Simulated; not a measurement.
# Y4S3N2: one candidate structure

Aim: relax Y4S3N2 from this start, structure listed in a database for this formula (C2/m, No. 12), and see where it ends.

Computed with an electronic-structure code (DFT PBE, scalar-relativistic, plane waves, PAW, unless a step's input says otherwise).

## Step 1: The structure to begin with

The structure is monoclinic, space group C2/m (No. 12). The conventional cell has a = 12.924 Å, b = 3.831 Å, c = 9.850 Å, α = 90.00°, β = 128.38°, γ = 90.00°. Y (site symmetry m) is surrounded by 3 N at 2.23 to 2.32 Å and 3 S at 2.88 to 2.92 Å. Around Y (site symmetry m) lie 1 N at 2.14 Å and 5 S at 2.73 to 3.03 Å. S (site symmetry 2/m) has 6 Y at 2.80 to 2.88 Å in its first shell of neighbours. S (site symmetry m) is surrounded by 5 Y at 2.73 to 3.03 Å. N (site symmetry m) is surrounded by 4 Y at 2.14 to 2.32 Å.

Structure file:

```cif
data_structure
_symmetry_space_group_name_H-M 'P 1'
_symmetry_Int_Tables_number 1
_cell_length_a 6.7402
_cell_length_b 6.7402
_cell_length_c 9.8499
_cell_angle_alpha 126.529
_cell_angle_beta 126.529
_cell_angle_gamma 33.021
_cell_volume 191.17
loop_
_atom_site_label
_atom_site_type_symbol
_atom_site_fract_x
_atom_site_fract_y
_atom_site_fract_z
_atom_site_occupancy
Y1 Y 0.76032 0.76032 0.64852 1
Y2 Y 0.23968 0.23968 0.35148 1
Y3 Y 0.43655 0.43655 0.14568 1
Y4 Y 0.56345 0.56345 0.85432 1
S1 S 0.00000 0.00000 0.00000 1
S2 S 0.17442 0.17442 0.78434 1
S3 S 0.82558 0.82558 0.21566 1
N1 N 0.64304 0.64304 0.36114 1
N2 N 0.35696 0.35696 0.63886 1
```

## Step 2: Quick check of gap, pressure and forces

File input.yaml:

```yaml
crystal:
  lattice:
    - [6.4622478753, -1.9155154099, 0.0]
    - [6.4622478753, 1.9155154099, 0.0]
    - [-6.1150777327, 0.0, 7.7218549571]
  atoms:
    - { symbol: "Y", position: [0.76032434, 0.76032434, 0.64851811] }
    - { symbol: "Y", position: [0.23967566, 0.23967566, 0.35148189] }
    - { symbol: "Y", position: [0.43654668, 0.43654668, 0.14567864] }
    - { symbol: "Y", position: [0.56345332, 0.56345332, 0.85432136] }
    - { symbol: S, position: [0.0, 0.0, 0.0] }
    - { symbol: S, position: [0.17442465, 0.17442465, 0.78433872] }
    - { symbol: S, position: [0.82557535, 0.82557535, 0.21566128] }
    - { symbol: "N", position: [0.64303648, 0.64303648, 0.36114028] }
    - { symbol: "N", position: [0.35696352, 0.35696352, 0.63885972] }
basis:
  ecutwfc: 420
kpoints:
  mp_grid: { grid: [6, 6, 4] }
hamiltonian:
  xc: pbe
scf:
  occupations: { method: gaussian, width: 0.1 }
  lower_state_search: "off"
output:
  forces: true
  stress: true
  eigenvalues: true
```

Started as:

```
dft run input.yaml --threads 1 --pin off --max-ram 2560MiB --backend cpu --events-out ev --progress --plain --runs-dir out
```

Output, shortened:

```text
[...]
SCF converged after 7 iterations
Free energy (F): -18886.569962 eV
[...]
E sigma→0 (E₀):  -18886.569962 eV
Fermi energy:    8.701564 eV
[...]
--- Forces (eV/Å), atoms counted from 1 ---
  atom   1  Y     -0.02327019    -0.00000000     0.05256591
  atom   2  Y      0.02327019     0.00000000    -0.05256591
  atom   3  Y     -0.03537409     0.00000000    -0.02953351
  atom   4  Y      0.03537409     0.00000000     0.02953351
  atom   5  S      0.00000000     0.00000000     0.00000000
  atom   6  S     -0.02030324     0.00000000    -0.01917789
  atom   7  S      0.02030324    -0.00000000     0.01917789
  atom   8  N      0.03691760    -0.00000000     0.04461139
[...]
--- Stress (GPa, compression-positive) ---
        0.373129       0.000000       0.052855
        0.000000       0.321625      -0.000000
        0.052855      -0.000000       0.621851
  P = ⅓ Tr σ = 0.4389 GPa (4.389 kbar)
--- Band table (eV; the first three rows and the last of 47) ---
[...]
```

Wall time 20 s (1 thread of Arm Neoverse V2, shared host); peak memory 0.57 GiB.

From the probe: pressure 0.4 GPa, largest force 0.06 eV/Å, gap on this mesh 1.43 eV. The gap decides the next run's mesh: 8×8×4 points and a smearing of 0.02 eV.

[end of part 1 of 3]
